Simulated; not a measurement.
# InH2(NMe2) (C₂H₈InN): the relaxed shape and its frontier levels

Aim: characterise InH2(NMe2) (C₂H₈InN) as a singlet: its structure, frontier levels and distribution of charge.

Program: an electronic-structure code, Gaussian basis. Level of theory: RKS PBE0-D4/def2-TZVP. These are calculated values, not measurements.

The runs, in order: a search for the lowest solution at PBE0-D4/def2-SVP; a single point at PBE0-D4/def2-TZVP.

4 further runs of the same task are left out: 4 set aside as unsound or not needed.

## Step 1: The structure

The singlet was relaxed beforehand with PBE0-D4/def2-SVP.

12 atoms, charge 0, spin multiplicity 1.

Atoms are counted from 1 here; the program's logs count them from 0.

Bond lengths: C1–N4 1.436 Å, C1–H7 1.111 Å, C1–H8 1.101 Å, C1–H9 1.111 Å, C2–N4 1.436 Å, C2–H10 1.101 Å, C2–H11 1.111 Å, C2–H12 1.111 Å, In3–N4 2.037 Å, In3–H5 1.719 Å, In3–H6 1.719 Å. Angles: N4–C1–H7 112.1°, N4–C1–H8 111.2°, N4–C1–H9 112.1°, H7–C1–H8 107.3°, H7–C1–H9 106.4°, H8–C1–H9 107.3°, N4–C2–H10 111.2°, N4–C2–H11 112.1°, N4–C2–H12 112.1°, H10–C2–H11 107.3°, H10–C2–H12 107.3°, H11–C2–H12 106.4°, N4–In3–H5 114.0°, N4–In3–H6 114.0°, H5–In3–H6 132.0°, C1–N4–C2 113.2°, C1–N4–In3 123.4°, C2–N4–In3 123.4°.

In takes a core potential in the def2 sets. No spin-orbit coupling is included.

Bonds by kind at the end (by distance):

```csv
bond,count,shortest (Å),longest (Å)
C–N,2,1.436,1.436
In–N,1,2.037,2.037
C–H,6,1.101,1.111
H–In,2,1.719,1.719
```

## Step 2: Searching for the lowest solution, PBE0-D4/def2-SVP

start.molden holds the orbitals of an earlier run on this state, given as this run's starting guess.

Input file in.yaml:

```yaml
crystal:
  periodic: [false, false, false]
  atoms:
    - {symbol: C, position_ang: [-1.020432, -0.285188, 0.956694]}
    - {symbol: C, position_ang: [0.305470, -1.087088, -0.873630]}
    - {symbol: In, position_ang: [0.946996, 1.818284, -0.110367]}
    - {symbol: N, position_ang: [0.006285, 0.014812, -0.002050]}
    - {symbol: H, position_ang: [2.138220, 1.912419, -1.346467]}
    - {symbol: H, position_ang: [0.401411, 2.962245, 1.051329]}
    - {symbol: H, position_ang: [-1.977565, -0.567934, 0.469658]}
    - {symbol: H, position_ang: [-1.225657, 0.580606, 1.605405]}
    - {symbol: H, position_ang: [-0.742198, -1.134267, 1.616197]}
    - {symbol: H, position_ang: [1.093359, -0.821933, -1.595754]}
    - {symbol: H, position_ang: [0.656167, -1.980065, -0.314251]}
    - {symbol: H, position_ang: [-0.582057, -1.411891, -1.456764]}
basis:
  gaussian: {orbitals: def2-SVP, initial_orbitals: start.molden}
hamiltonian: {xc: pbe0, dispersion: d4}
output: {orbitals: {seedname: orbitals}}
```

The run is started by

```console
dft run in.yaml --threads 2 --pin off --events-out ev --progress --plain --max-ram 4352MiB
```

Log:

```text
Functional definition: PBE0
  name "PBE0"
  cite "Adamo & Barone, J. Chem. Phys. 110, 6158 (1999) doi:10.1063/1.478522"
  cite "Perdew, Burke & Ernzerhof, Phys. Rev. Lett. 77, 3865 (1996) doi:10.1103/PhysRevLett.77.3865"
  parent pbe
  parameter a = 0.25
  parameter kappa = 0.804
  parameter beta = 0.06672455060314922
  exchange = (1 - a)*pbe_x(kappa = kappa, mu = beta*pi^2/3) + a*exact_x
  correlation = pbe_c(beta = beta)
1319 factors; their error is unknown
mean field evaluation 1: about -8860.0309 eV, gradient 3.2e-1 eV
mean field evaluation 2: about -8860.1249 eV, gradient 9.2e-4 eV
mean field evaluation 4: about -8860.1249 eV, gradient 1.4e-5 eV
mean field evaluation 8: about -8859.9328 eV, gradient 6.2e0 eV
mean field evaluation 16: about -8860.1249 eV, gradient 6.3e-3 eV
mean field -8860.12488947 eV, -325.6035840798 hartree, gradient 1.4e-5 eV, S^2 0.000000; 1 other end points of the search recorded, 0 dependent functions left out
reference -8860.12492390 eV, -325.6035853450 hartree; 24, 24 occupied and 84, 84 virtual orbitals, 1319 factors
Total energy: -8860.32218410 eV, -325.6108345236 hartree
```

Wall time 2.8 s (2 threads of Arm Neoverse V2, shared host).

From the report: HOMO -5.85 eV, LUMO -1.14 eV.

## Step 3: Single point, PBE0-D4/def2-TZVP

Edit in.yaml of step 2 so:

```diff
@@ -16,4 +16,5 @@
 basis:
-  gaussian: {orbitals: def2-SVP, initial_orbitals: start.molden}
+  gaussian: {orbitals: def2-TZVP, initial_orbitals: start.molden}
 hamiltonian: {xc: pbe0, dispersion: d4}
+scf: {omitted_lower_state_checks: [starts]}
 output: {orbitals: {seedname: orbitals}}
```

Same command.

Log:

```text
Functional definition: PBE0
  name "PBE0"
  cite "Adamo & Barone, J. Chem. Phys. 110, 6158 (1999) doi:10.1063/1.478522"
  cite "Perdew, Burke & Ernzerhof, Phys. Rev. Lett. 77, 3865 (1996) doi:10.1103/PhysRevLett.77.3865"
  parent pbe
  parameter a = 0.25
  parameter kappa = 0.804
  parameter beta = 0.06672455060314922
  exchange = (1 - a)*pbe_x(kappa = kappa, mu = beta*pi^2/3) + a*exact_x
  correlation = pbe_c(beta = beta)
these checks for a lower state are left out or cut short: starts
1348 factors; their error is unknown
mean field evaluation 1: about -8862.3743 eV, gradient 9.4e1 eV
mean field evaluation 2: about -8864.3237 eV, gradient 2.1e0 eV
mean field evaluation 4: about -8864.3765 eV, gradient 4.3e-1 eV
mean field evaluation 8: about -8864.3767 eV, gradient 2.1e-5 eV
mean field -8864.37671971 eV, -325.7598359590 hartree, gradient 2.1e-5 eV, S^2 0.000000; 0 other end points of the search recorded, 0 dependent functions left out
reference -8864.37676641 eV, -325.7598376752 hartree; 24, 24 occupied and 167, 167 virtual orbitals, 1348 factors
Total energy: -8864.57402661 eV, -325.7670868538 hartree
Checks for a lower state left out: starts
```

Wall time 4.3 s (2 threads of Arm Neoverse V2, shared host).

HOMO -5.92 eV, LUMO -1.24 eV.

Mulliken charges, from this run's orbitals:

```csv
atom,value (e)
C1,-0.28
C2,-0.28
In3,0.39
N4,-0.34
H5,-0.09
H6,-0.09
H7,0.11
H8,0.13
H9,0.11
H10,0.13
H11,0.11
H12,0.11
```

Largest Mayer bond orders: In3–N4 1.09; C1–N4 1.00; C2–N4 1.00; C1–H8 0.96; C2–H10 0.96; C1–H7 0.96; C1–H9 0.96; C2–H11 0.96; C2–H12 0.96; In3–H5 0.93.

## Step 4: Results

```
                       quantity                          value
                    point group                            C2v
 commonest bond, hydrogen aside  C–N, 2 of mean length 1.436 Å
HOMO, LUMO at PBE0-D4/def2-TZVP                -5.92, -1.24 eV
```

**Reading.** No usable vibrations, so a minimum isn't proven.
